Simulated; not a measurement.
# InSe: a trial structure relaxed

Aim: relax InSe from this start, structure reported for this formula (C2/m, No. 12), and see where it ends.

Computed with an electronic-structure code (DFT r2SCAN, scalar-relativistic, plane waves, PAW, unless a step's input says otherwise).

## 1. The structure to begin with

The structure is monoclinic, space group C2/m (No. 12). Conventional cell: a = 11.736 Å, b = 4.110 Å, c = 4.610 Å, α = 90.00°, β = 110.30°, γ = 90.00°. In (site symmetry m) is surrounded by 3 Se at 2.58 to 2.78 Å and 1 In at 2.74 Å. Around Se (site symmetry m) lie 3 In at 2.58 to 2.78 Å.

Structure file:

```cif
data_structure
_symmetry_space_group_name_H-M 'P 1'
_symmetry_Int_Tables_number 1
_cell_length_a 6.2173
_cell_length_b 6.2173
_cell_length_c 4.6100
_cell_angle_alpha 109.114
_cell_angle_beta 109.114
_cell_angle_gamma 38.602
_cell_volume 104.27
loop_
_atom_site_label
_atom_site_type_symbol
_atom_site_fract_x
_atom_site_fract_y
_atom_site_fract_z
_atom_site_occupancy
In1 In 0.88400 0.88400 0.00500 1
In2 In 0.11600 0.11600 0.99500 1
Se1 Se 0.66000 0.66000 0.64200 1
Se2 Se 0.34000 0.34000 0.35800 1
```

## 2. A first look at the start

input.yaml

```yaml
crystal:
  lattice:
    - [5.8679026766, -2.055, 0.0]
    - [5.8679026766, 2.055, 0.0]
    - [-1.5994156962, 0.0, 4.3236564064]
  atoms:
    - { symbol: In, position: [0.884, 0.884, 0.005] }
    - { symbol: In, position: [0.116, 0.116, 0.995] }
    - { symbol: Se, position: [0.66, 0.66, 0.642] }
    - { symbol: Se, position: [0.34, 0.34, 0.358] }
basis:
  ecutwfc: 500
kpoints:
  mp_grid: { grid: [6, 6, 4] }
hamiltonian:
  xc: r2scan
scf:
  occupations: { method: gaussian, width: 0.1 }
  lower_state_search: "off"
output:
  forces: true
  stress: true
  eigenvalues: true
```

Command:

```
> dft run input.yaml --threads 1 --pin off --max-ram 3072MiB --backend cpu --events-out ev --progress --plain --runs-dir out
```

Log, cut to the lines that bear on the results:

```text
Warning: RAYON_NUM_THREADS=1 ignored (pool sized by the plan → 1); use --threads N
[...]
Pseudopotentials: kind: paw
Pseudopotential: In, paw, valence charge 13, recommended cutoff 500 eV (meta_gga), In.paw
Pseudopotential: Se, paw, valence charge 16, recommended cutoff 500 eV (meta_gga), Se.paw
Functional definition: r2SCAN
[...]
Crystal: 4 atoms, lattice volume = 104.274 Å³
Basis set: ecut = 500 eV, 2665 PW (Γ), exchange–correlation on 192×192×144 points (64 copies of the dense FFT grid, shifted against one another)
Bands: 35, of which v1, the nominal top of the filled ones, is band 29 counted from 1 (28 counted from 0)
Symmetry: 4 space group operations
Space group: C2/m (ITA 12), of the structure as read, at distance tolerance 4.7e-5 Å
k-points: 47 of 144
[...]
SCF iter   1: F=-22182.334093 eV  HF=-22182.333460 eV  |F-HF|=6.33e-4  |Δ(HF+E_count)|=         —  Δρ=7.14e-3  dr2=4.49e-2  dr2_τ=1.39e-2  ethr=1.77e-3  ⟨swp⟩=6.9  Hψ=7237  notcnv=0
[...]
SCF iter   7: F=-22182.349058 eV  HF=-22182.349058 eV  |F-HF|=4.38e-9  |Δ(HF+E_count)|=   2.25e-7  Δρ=3.31e-6  dr2=1.27e-8  dr2_τ=1.02e-9  ethr=1.72e-10  ⟨swp⟩=8.0  Hψ=6712  notcnv=0
[...]
SCF converged after 7 iterations
Free energy (F): -22182.349058 eV
[...]
E sigma→0 (E₀):  -22182.349058 eV
Fermi energy:    8.902814 eV
[...]
--- Forces (eV/Å), atoms counted from 1 ---
  atom   1  In    -0.21329879     0.00000000     0.53709389
  atom   2  In     0.21329879    -0.00000000    -0.53709389
  atom   3  Se    -0.74727296     0.00000000     0.11307062
  atom   4  Se     0.74727296    -0.00000000    -0.11307062
[...]
--- Stress (GPa, compression-positive) ---
        3.609856      -0.000000       2.123046
       -0.000000      -0.109167       0.000000
        2.123046       0.000000       0.518227
  P = ⅓ Tr σ = 1.3396 GPa (13.396 kbar)
--- Band table (eV; the first three rows and the last of 47) ---
[...]
```

Wall time 13 s (1 thread of Intel Xeon 6975P-C (Granite Rapids), shared host); peak memory 0.89 GiB.

The probe gives pressure 1.3 GPa, largest force 0.76 eV/Å, gap on this mesh 1.50 eV. Stress or forces are large, so a loose relaxation on a coarse mesh comes first.

## 3. Coarse relaxation

input.yaml: that of step 2 with these lines changed.

```diff
@@ -13,3 +13,3 @@
 kpoints:
-  mp_grid: { grid: [6, 6, 4] }
+  mp_grid: { grid: [4, 4, 4] }
 hamiltonian:
@@ -23 +23,6 @@
   eigenvalues: true
+relax:
+  adjacent_minimum: "off"
+  f_tol: 0.04
+  max_steps: 70
+  cell: { stress_tol: 0.4 }
```

Command:

```
> dft run input.yaml --threads 1 --pin off --max-ram 3072MiB --backend cpu --events-out ev --progress --plain --runs-dir out
```

Log:

```text
Warning: RAYON_NUM_THREADS=1 ignored (pool sized by the plan → 1); use --threads N
Engine: dft, x86_64-unknown-linux-gnu
[... 4 set-up lines as earlier in the session ...]
  parameter k0 = 0.174
  parameter k1 = 0.065
  parameter a1 = 4.9479
  exchange = r2scan_x(k0 = k0, k1 = k1, a1 = a1)
  correlation = r2scan_c
Crystal: 4 atoms, lattice volume = 104.274 Å³
Basis set: ecut = 500 eV, 2665 PW (Γ), exchange–correlation on 192×192×144 points (64 copies of the dense FFT grid, shifted against one another)
Bands: 35, of which v1, the nominal top of the filled ones, is band 29 counted from 1 (28 counted from 0)
[... 2 set-up lines as earlier in the session ...]
k-points: 24 of 64
Non-local potential: In, projectors of the file, l = 0: 2, l = 1: 2, l = 2: 2, l = 3: 2
Non-local potential: Se, projectors of the file, l = 0: 2, l = 1: 2, l = 2: 3, l = 3: 1
PAW form: soft (Blöchl's): semilocal exchange-correlation on the pseudo side does not see the compensation charge
PAW frozen core: In, regenerated for the run's functional (the file was generated under x = pbe(κ = 0.804, μ = 0.2195149727645171), c = pbe(β = 0.06672455060314922))
PAW frozen core: Se, regenerated for the run's functional (the file was generated under x = pbe(κ = 0.804, μ = 0.2195149727645171), c = pbe(β = 0.06672455060314922))
PAW one-centre angular grid: In, 590 points (default); XC on 289 of its mesh's 2783 points in the sphere
PAW one-centre angular grid: Se, 590 points (default); XC on 160 Gauss nodes
Initial density: superposition of atomic densities (neutral atoms: chi_scale 0, normalization atom), corrected by the library's trained network
Initial wavefunctions: pseudopotential atomic-orbital guess
Functional: x = r2scan, c = r2scan; τ floored in thin density (d = 2e-4 eV/Å³)
SCF iter   1: F=-22182.336648 eV  HF=-22182.336062 eV  |F-HF|=5.86e-4  |Δ(HF+E_count)|=         —  Δρ=7.09e-3  dr2=4.45e-2  dr2_τ=1.39e-2  ethr=1.77e-3  ⟨swp⟩=6.8  Hψ=3682  notcnv=0
preconditioner: auto → Resta (q_TF=auto, 2.474 Å⁻¹)  ε∞=3.3  [insulator: Δε(μ)=1.623 eV  Ē_g=14.835 eV  σ=0.100 eV  W_gap=1.00  n_scr=32 (ndim 8)  ℏωp=22.4 eV  f_vac=0.015  D(μ)=0.00/eV (n_scr^D=0)  ε∞_Penn≈3.3]
SCF iter   2: F=-22182.349934 eV  HF=-22182.351186 eV  |F-HF|=1.25e-3  |Δ(HF+E_count)|=   1.51e-2  Δρ=3.11e-3  dr2=8.92e-3  dr2_τ=3.32e-4  ethr=7.68e-5  ⟨swp⟩=2.2  Hψ=1734  notcnv=0  defer=39
SCF iter   3: F=-22182.351419 eV  HF=-22182.351418 eV  |F-HF|=7.78e-7  |Δ(HF+E_count)|=   2.32e-4  Δρ=8.55e-4  dr2=7.20e-4  dr2_τ=1.84e-5  ethr=1.54e-5  ⟨swp⟩=3.0  Hψ=1524  notcnv=0  defer=39
SCF iter   4: F=-22182.351578 eV  HF=-22182.351566 eV  |F-HF|=1.21e-5  |Δ(HF+E_count)|=   1.48e-4  Δρ=2.61e-4  dr2=5.08e-5  dr2_τ=2.25e-6  ethr=1.24e-6  ⟨swp⟩=2.2  Hψ=1591  notcnv=0  defer=39
SCF iter   5: F=-22182.351591 eV  HF=-22182.351589 eV  |F-HF|=1.98e-6  |Δ(HF+E_count)|=   2.26e-5  Δρ=7.13e-5  dr2=4.95e-6  dr2_τ=1.95e-7  ethr=8.76e-8  ⟨swp⟩=2.8  Hψ=1496  notcnv=0  defer=39
SCF iter   6: F=-22182.351591 eV  HF=-22182.351591 eV  |F-HF|=1.79e-7  |Δ(HF+E_count)|=   2.77e-6  Δρ=1.44e-5  dr2=2.36e-7  dr2_τ=6.63e-9  ethr=8.54e-9  ⟨swp⟩=2.0  Hψ=1251  notcnv=0  defer=39
SCF iter   7: F=-22182.351592 eV  HF=-22182.351592 eV  |F-HF|=4.24e-9  |Δ(HF+E_count)|=   2.15e-7  Δρ=3.28e-6  dr2=1.25e-8  dr2_τ=9.69e-10  ethr=1.72e-10  ⟨swp⟩=9.4  Hψ=3895  notcnv=0
SCF 1 converged in 7 iterations: F = -22182.351592 eV  dr2 = 1.25e-8
relax step   1: F+E_penalty+E_count = -22182.35159153 eV  Δ(F+E_penalty+E_count) = +0.000e0 eV  max|allowed force component| = 7.455e-1 eV/Å  Δτ_max = 0.0000 Å  P = +1.315 GPa  Ω = 104.274 Å³  (7 SCF iters, dr2 threshold 1.00e-7 eV, accepted)
Crystal: 4 atoms, lattice volume = 108.484 Å³
Basis set: ecut = 500 eV, 2757 PW (Γ), exchange–correlation on 192×192×144 points (64 copies of the dense FFT grid, shifted against one another)
Initial density: handed on by an earlier stage of this run
Initial wavefunctions: those handed on with the density
iter 1 solved again at ethr=2.66e-4 eV; its pass at ethr=3.10e-3 eV (dr2=1.54e-1 eV) is discarded
SCF iter   1: F=-22182.274471 eV  HF=-22181.809351 eV  |F-HF|=4.65e-1  |Δ(HF+E_count)|=         —  Δρ=1.42e-2  dr2=1.57e-1  dr2_τ=5.68e-1  ethr=2.66e-4  ⟨swp⟩=1.0  Hψ=4448  notcnv=0
preconditioner: auto → Resta (q_TF=auto, 2.458 Å⁻¹)  ε∞=3.2  [insulator: Δε(μ)=0.963 eV  Ē_g=14.698 eV  σ=0.100 eV  W_gap=1.00  n_scr=32 (ndim 8)  ℏωp=22.0 eV  f_vac=0.029  D(μ)=0.00/eV (n_scr^D=0)  ε∞_Penn≈3.2]
SCF iter   2: F=-22182.362821 eV  HF=-22182.368094 eV  |F-HF|=5.27e-3  |Δ(HF+E_count)|=   5.59e-1  Δρ=6.17e-3  dr2=2.87e-2  dr2_τ=1.30e-3  ethr=2.66e-4  ⟨swp⟩=3.0  Hψ=1672  notcnv=0
SCF iter   3: F=-22182.369678 eV  HF=-22182.368038 eV  |F-HF|=1.64e-3  |Δ(HF+E_count)|=   5.65e-5  Δρ=1.96e-3  dr2=3.11e-3  dr2_τ=2.03e-4  ethr=4.94e-5  ⟨swp⟩=3.0  Hψ=1875  notcnv=0  defer=26
SCF iter   4: F=-22182.370245 eV  HF=-22182.370082 eV  |F-HF|=1.63e-4  |Δ(HF+E_count)|=   2.04e-3  Δρ=5.47e-4  dr2=3.50e-4  dr2_τ=7.04e-6  ethr=5.35e-6  ⟨swp⟩=3.0  Hψ=1623  notcnv=0  defer=26
SCF iter   5: F=-22182.370311 eV  HF=-22182.370307 eV  |F-HF|=3.66e-6  |Δ(HF+E_count)|=   2.25e-4  Δρ=1.04e-4  dr2=1.39e-5  dr2_τ=1.10e-6  ethr=6.03e-7  ⟨swp⟩=2.0  Hψ=1088  notcnv=0  defer=26
SCF iter   6: F=-22182.370314 eV  HF=-22182.370315 eV  |F-HF|=2.56e-7  |Δ(HF+E_count)|=   7.67e-6  Δρ=3.50e-5  dr2=1.73e-6  dr2_τ=9.92e-8  ethr=2.39e-8  ⟨swp⟩=2.0  Hψ=1508  notcnv=0  defer=26
SCF iter   7: F=-22182.370315 eV  HF=-22182.370315 eV  |F-HF|=2.15e-7  |Δ(HF+E_count)|=   6.87e-7  Δρ=1.09e-5  dr2=1.79e-7  dr2_τ=1.28e-8  ethr=6.90e-10  ⟨swp⟩=8.9  Hψ=4043  notcnv=0
SCF 2 converged in 7 iterations: F = -22182.370315 eV  dr2 = 1.79e-7
relax step   2: F+E_penalty+E_count = -22182.37031505 eV  Δ(F+E_penalty+E_count) = -1.872e-2 eV  max|allowed force component| = 6.602e-1 eV/Å  Δτ_max = 0.1948 Å  P = +1.009 GPa  Ω = 108.484 Å³  energy of the carried Pulay correction = -3.303e-4 eV  (7 SCF iters, dr2 threshold 4.00e-7 eV, accepted)
Crystal: 4 atoms, lattice volume = 109.566 Å³
Basis set: ecut = 500 eV, 2791 PW (Γ), exchange–correlation on 192×192×144 points (64 copies of the dense FFT grid, shifted against one another)
iter 1 solved again at ethr=7.45e-5 eV; its pass at ethr=3.10e-3 eV (dr2=4.32e-2 eV) is discarded
SCF iter   1: F=-22182.436376 eV  HF=-22182.362041 eV  |F-HF|=7.43e-2  |Δ(HF+E_count)|=         —  Δρ=6.88e-3  dr2=4.28e-2  dr2_τ=1.37e-1  ethr=7.45e-5  ⟨swp⟩=1.0  Hψ=4287  notcnv=0
preconditioner: auto → Resta (q_TF=auto, 2.454 Å⁻¹)  ε∞=3.2  [insulator: Δε(μ)=1.534 eV  Ē_g=14.637 eV  σ=0.100 eV  W_gap=1.00  n_scr=32 (ndim 8)  ℏωp=21.9 eV  f_vac=0.027  D(μ)=0.00/eV (n_scr^D=0)  ε∞_Penn≈3.2]
SCF iter   2: F=-22182.462316 eV  HF=-22182.462639 eV  |F-HF|=3.23e-4  |Δ(HF+E_count)|=   1.01e-1  Δρ=2.98e-3  dr2=6.04e-3  dr2_τ=3.15e-4  ethr=7.38e-5  ⟨swp⟩=2.0  Hψ=1536  notcnv=0
SCF iter   3: F=-22182.463532 eV  HF=-22182.463177 eV  |F-HF|=3.55e-4  |Δ(HF+E_count)|=   5.38e-4  Δρ=9.90e-4  dr2=8.02e-4  dr2_τ=4.88e-5  ethr=1.04e-5  ⟨swp⟩=3.0  Hψ=1717  notcnv=0
SCF iter   4: F=-22182.463678 eV  HF=-22182.463672 eV  |F-HF|=6.15e-6  |Δ(HF+E_count)|=   4.95e-4  Δρ=2.54e-4  dr2=8.00e-5  dr2_τ=3.65e-6  ethr=1.38e-6  ⟨swp⟩=2.0  Hψ=1632  notcnv=0
SCF iter   5: F=-22182.463705 eV  HF=-22182.463709 eV  |F-HF|=3.19e-6  |Δ(HF+E_count)|=   3.65e-5  Δρ=7.23e-5  dr2=6.88e-6  dr2_τ=4.78e-7  ethr=1.38e-7  ⟨swp⟩=2.0  Hψ=1536  notcnv=0
SCF iter   6: F=-22182.463709 eV  HF=-22182.463709 eV  |F-HF|=5.42e-7  |Δ(HF+E_count)|=   7.73e-8  Δρ=2.55e-5  dr2=8.67e-7  dr2_τ=1.58e-8  ethr=1.19e-8  ⟨swp⟩=2.0  Hψ=1536  notcnv=0
SCF iter   7: F=-22182.463710 eV  HF=-22182.463710 eV  |F-HF|=9.40e-9  |Δ(HF+E_count)|=   7.88e-7  Δρ=5.35e-6  dr2=3.61e-8  dr2_τ=1.74e-9  ethr=6.90e-10  ⟨swp⟩=6.5  Hψ=3703  notcnv=0
SCF 3 converged in 7 iterations: F = -22182.463710 eV  dr2 = 3.61e-8
relax step   3: F+E_penalty+E_count = -22182.46370955 eV  Δ(F+E_penalty+E_count) = -9.339e-2 eV  max|allowed force component| = 1.057e-1 eV/Å  Δτ_max = 0.0927 Å  P = -0.466 GPa  Ω = 109.566 Å³  energy of the carried Pulay correction = -4.131e-4 eV  (7 SCF iters, dr2 threshold 4.00e-7 eV, accepted)
[... 11 lines left out ...]
relax step   4: F+E_penalty+E_count = -22182.47033333 eV  Δ(F+E_penalty+E_count) = -6.624e-3 eV  max|allowed force component| = 9.489e-2 eV/Å  Δτ_max = 0.0226 Å  P = -0.095 GPa  Ω = 108.591 Å³  energy of the carried Pulay correction = -3.385e-4 eV  (6 SCF iters, dr2 threshold 4.00e-7 eV, accepted)
[... 12 lines left out ...]
relax step   5: F+E_penalty+E_count = -22182.48286892 eV  Δ(F+E_penalty+E_count) = -1.254e-2 eV  max|allowed force component| = 1.126e-2 eV/Å  Δτ_max = 0.0750 Å  P = +0.057 GPa  Ω = 110.368 Å³  energy of the carried Pulay correction = -4.739e-4 eV  (7 SCF iters, dr2 threshold 4.00e-7 eV, accepted)
[... 13 lines left out ...]
relax step   6: F+E_penalty+E_count = -22182.48464172 eV  Δ(F+E_penalty+E_count) = -1.773e-3 eV  max|allowed force component| = 4.411e-2 eV/Å  Δτ_max = 0.0360 Å  P = +0.073 GPa  Ω = 111.690 Å³  energy of the carried Pulay correction = -5.732e-4 eV  (8 SCF iters, accepted)
[... 12 lines left out ...]
relax step   7: F+E_penalty+E_count = -22182.48292669 eV  Δ(F+E_penalty+E_count) = +1.715e-3 eV  max|allowed force component| = 4.645e-2 eV/Å  Δτ_max = 0.0323 Å  P = +0.037 GPa  Ω = 112.187 Å³  energy of the carried Pulay correction = -6.102e-4 eV  (7 SCF iters, dr2 threshold 1.22e-7 eV, rejected (line search))
[... 14 lines left out ...]
relax step   8: F+E_penalty+E_count = -22182.48569410 eV  Δ(F+E_penalty+E_count) = -1.052e-3 eV  max|allowed force component| = 7.305e-3 eV/Å  Δτ_max = 0.0101 Å  P = +0.019 GPa  Ω = 112.182 Å³  energy of the carried Pulay correction = -6.098e-4 eV  (8 SCF iters, accepted)
Basis set: ecut = 500 eV, 2835 PW (Γ), exchange–correlation on 192×192×160 points (64 copies of the dense FFT grid, shifted against one another)
Initial wavefunctions: pseudopotential atomic-orbital guess (no wavefunctions were taken with the density)
iter 1 solved again at ethr=1.89e-7 eV; its pass at ethr=3.10e-3 eV (dr2=1.09e-4 eV) is discarded
SCF iter   1: F=-22182.486748 eV  HF=-22182.485186 eV  |F-HF|=1.56e-3  |Δ(HF+E_count)|=         —  Δρ=3.34e-4  dr2=3.75e-6  dr2_τ=7.25e-6  ethr=1.89e-7  ⟨swp⟩=3.1  Hψ=5691  notcnv=0
preconditioner: auto → Resta (q_TF=auto, 2.444 Å⁻¹)  ε∞=3.2  [insulator: Δε(μ)=1.465 eV  Ē_g=14.663 eV  σ=0.100 eV  W_gap=1.00  n_scr=32 (ndim 8)  ℏωp=21.6 eV  f_vac=0.040  D(μ)=0.00/eV (n_scr^D=0)  ε∞_Penn≈3.2]
SCF iter   2: F=-22182.486749 eV  HF=-22182.486470 eV  |F-HF|=2.80e-4  |Δ(HF+E_count)|=   1.28e-3  Δρ=1.69e-4  dr2=9.02e-7  dr2_τ=1.17e-5  ethr=6.47e-9  ⟨swp⟩=2.0  Hψ=1296  notcnv=0
SCF iter   3: F=-22182.486751 eV  HF=-22182.486749 eV  |F-HF|=2.02e-6  |Δ(HF+E_count)|=   2.80e-4  Δρ=1.37e-5  dr2=2.47e-8  dr2_τ=6.67e-8  ethr=1.56e-9  ⟨swp⟩=2.0  Hψ=1296  notcnv=0
SCF iter   4: F=-22182.486751 eV  HF=-22182.486751 eV  |F-HF|=6.51e-10  |Δ(HF+E_count)|=   2.05e-6  Δρ=1.73e-6  dr2=3.10e-9  dr2_τ=2.90e-10  ethr=4.41e-12  ⟨swp⟩=7.0  Hψ=3882  notcnv=0
SCF iter   5: F=-22182.486751 eV  HF=-22182.486751 eV  |F-HF|=6.18e-11  |Δ(HF+E_count)|=   1.42e-9  Δρ=6.38e-7  dr2=5.58e-10  dr2_τ=2.43e-11  ethr=4.41e-12  ⟨swp⟩=4.3  Hψ=2540  notcnv=0
SCF 9 converged in 5 iterations: F = -22182.486751 eV  dr2 = 5.58e-10
relax step   9: F+E_penalty+E_count = -22182.48675130 eV  Δ(F+E_penalty+E_count) = -1.057e-3 eV  max|allowed force component| = 7.309e-3 eV/Å  Δτ_max = 0.0000 Å  P = +0.028 GPa  Ω = 112.182 Å³  stress off target by 7.22e-2 GPa  SCF on the basis re-selected at this cell (its energy is not comparable with the rows above)  (5 SCF iters)
basis re-selected at this cell: Δ(F+E_penalty+E_count) = -1.057e-3 eV, ΔP = +0.009 GPa vs the last step (what re-selecting the basis moved, of the pressure what is left beyond the Pulay correction that the steps carried, after the strain that the cell walked since its last selection, with what the two solves' SCF thresholds leave and, on support functions, any second-order correction that the steps lacked; it is no measure of the basis error at this ecutwfc). The dense FFT grid was sized anew with the basis: this SCF ran on 48×48×40 points, the steps before it on 48×48×36, so part of this shift can come from that change (see relax.cell in the input reference). This SCF's stress stands 7.22e-2 GPa from its target on what of the cell is left free (relax.cell.stress_tol is 4.00e-1 GPa) and its largest allowed force component is 7.31e-3 eV/Å (relax.f_tol is 4.00e-2 eV/Å): within both
SCF converged after 5 iterations
Free energy (F): -22182.486751 eV
Harris-Foulkes:  -22182.486751 eV  (|F-HF|=6.18e-11)
Internal energy: -22182.486751 eV  (E = F + TS)
E sigma→0 (E₀):  -22182.486751 eV
Fermi energy:    7.872577 eV
--- Per-component energies (eV) ---
  E_band       = -921.704687
  E_kinetic    = 722.252853
  E_local      = -7674.452539  (includes V_loc(G=0)·N_el)
  E_nonlocal   = -454.858604
  E_hartree    = 3548.192286
  E_xc         = -597.890630
  E_vxc        = -423.692752  (∫ρ·V_xc dr)
  E_paw        = -12219.264597  (= ΣΔE_a)
  E_vpaw       = -212.283093  (= ΣTr[D̂ρ^β])
  E_aug_tail   = -0.000400  (compensation charges beyond the density's cutoff)
  E_vtau       = 24.944387  (kinetic-family band-sum trace: ∫τ·v_τ [+ j·A + Jᵃ·Aᵃ] dr)
  E_ewald      = -5504.866671
  E_core_change = -1.598449  (= ΣΔE_core)
  E_smearing   = -0.000000  (= −TS)
  E_closure    = 0.000000  (closes the sum)
  Σ components = -22182.486751   (vs F -22182.486751, Δ=0.00e0)
--- Forces (eV/Å), atoms counted from 1 ---
  atom   1  In     0.00206336     0.00000000    -0.00730892
  atom   2  In    -0.00206336     0.00000000     0.00730892
  atom   3  Se     0.00173155     0.00000000    -0.00045890
  atom   4  Se    -0.00173155     0.00000000     0.00045890
  max |Σ_I F_I| component: 8.67e-19 eV/Å
--- Stress (GPa, compression-positive) ---
        0.012419      -0.000000      -0.019706
       -0.000000       0.004485       0.000000
       -0.019707       0.000000       0.065745
  P = ⅓ Tr σ = 0.0275 GPa (0.275 kbar)
--- Band table (eV; the first three rows and the last of 24) ---
  k-point 0: bands = ["-40.5714", "-40.5710", "-40.5704", "-40.5701", "-40.5465", "-40.5461", "-40.5445", "-40.5441", "-40.5334", "-40.5333", "-7.8588", "-7.7405", "-7.5454", "-7.5149", "-7.4756", "-7.4746", "-7.4236", "-7.3638", "-7.3427", "-7.1823", "-6.4744", "-4.6770", "2.5736", "3.2521", "3.5566", "4.9060", "5.0373", "5.7653", "5.9359", "10.2386", "10.6011", "11.3256", "12.4144", "13.1259", "13.1609"]
  k-point 1: bands = ["-40.5714", "-40.5710", "-40.5704", "-40.5701", "-40.5465", "-40.5461", "-40.5445", "-40.5441", "-40.5334", "-40.5333", "-7.8677", "-7.7389", "-7.5471", "-7.5118", "-7.4789", "-7.4749", "-7.4223", "-7.3633", "-7.3416", "-7.1874", "-6.2408", "-4.9292", "1.9562", "2.8294", "3.9821", "5.1575", "5.6131", "5.9881", "6.5724", "9.3356", "9.5652", "11.7192", "11.9029", "13.4665", "14.1451"]
  k-point 2: bands = ["-40.5714", "-40.5710", "-40.5704", "-40.5701", "-40.5464", "-40.5462", "-40.5444", "-40.5442", "-40.5334", "-40.5333", "-7.8752", "-7.7375", "-7.5487", "-7.5080", "-7.4830", "-7.4737", "-7.4211", "-7.3629", "-7.3409", "-7.1925", "-5.8332", "-5.3569", "1.5300", "2.4598", "4.9996", "5.3137", "5.7192", "5.9999", "6.8778", "8.6052", "9.6735", "11.2039", "11.3422", "13.8734", "14.3877"]
  k-point 23: bands = ["-40.5715", "-40.5709", "-40.5706", "-40.5700", "-40.5464", "-40.5463", "-40.5444", "-40.5442", "-40.5334", "-40.5333", "-7.8368", "-7.6902", "-7.6097", "-7.5808", "-7.5083", "-7.4805", "-7.4326", "-7.3802", "-7.2590", "-7.1801", "-6.0251", "-5.0104", "1.0181", "2.2245", "4.9204", "5.4362", "5.7542", "6.4057", "6.7033", "9.6804", "10.6555", "10.9571", "12.1562", "13.1503", "13.4662"]
--- Relaxed structure (8 steps of the walk, 7 accepted, 1 SCFs on fresh bases) ---
  F+E_penalty+E_count = -22182.48675130 eV   max|allowed force component| = 7.309e-3 eV/Å   (the final SCF, on the basis selected at the relaxed cell)
  cell:  # Å, volume = 112.1817 Å³
    - [5.834041625831788, -2.06825822774654, -0.046335259213686815]
    - [5.834041625831788, 2.06825822774654, -0.046335259213686815]
    - [-1.6243274666074905, -2.282517884819831e-18, 4.661453373343517]
  atoms:
    - { symbol: In, position: [0.8875208157667487, 0.8875208157667487, 0.04474383044204977] }
    - { symbol: In, position: [0.1124791842332513, 0.1124791842332513, 0.9552561695579502] }
    - { symbol: Se, position: [0.6605492226746476, 0.6605492226746476, 0.6630668075728996] }
    - { symbol: Se, position: [0.33945077732535245, 0.33945077732535245, 0.3369331924271005] }
```

Wall time 62 s (1 thread of Intel Xeon 6975P-C (Granite Rapids), shared host); peak memory 0.91 GiB.

The steps of the relaxation:

```
step  E - E(step 1) (eV/cell)  largest force component (eV/Å)  pressure (GPa)  volume (Å³)
   1                   0.0000                          0.7455            1.31       104.27
   2                  -0.0187                          0.6602            1.01       108.48
   3                  -0.1121                          0.1057           -0.47       109.57
   4                  -0.1187                          0.0949           -0.09       108.59
   5                  -0.1313                          0.0113            0.06       110.37
   6                  -0.1331                          0.0441            0.07       111.69
   7                  -0.1313                          0.0465            0.04       112.19
   8                  -0.1341                          0.0073            0.02       112.18
   9                  -0.1352                          0.0073            0.03       112.18
```

Step 1 is the start. Step 9 repeats the geometry before it on a plane-wave basis chosen anew for that cell, so its energy need not be comparable with the rows above. Step 7 was tried and not accepted.

Lengths and angles in the start's conventional setting:

|  | before | after | change |
| --- | --- | --- | --- |
| a (Å) | 11.736 | 11.668 | -0.6 % |
| b (Å) | 4.110 | 4.137 | +0.6 % |
| c (Å) | 4.610 | 4.936 | +7.1 % |
| β (°) | 110.30 | 109.67 | -0.6 % |
| volume (Å³/atom) | 26.07 | 28.05 | +7.6 % |
| shortest distance (Å) | 2.580 | 2.684 | +4.0 % |
| space group (0.01 Å) | C2/m | C2/m | same |

The run keeps the 4 symmetry operations of the start, so it could not have lowered the symmetry.

[end of part 1 of 2]
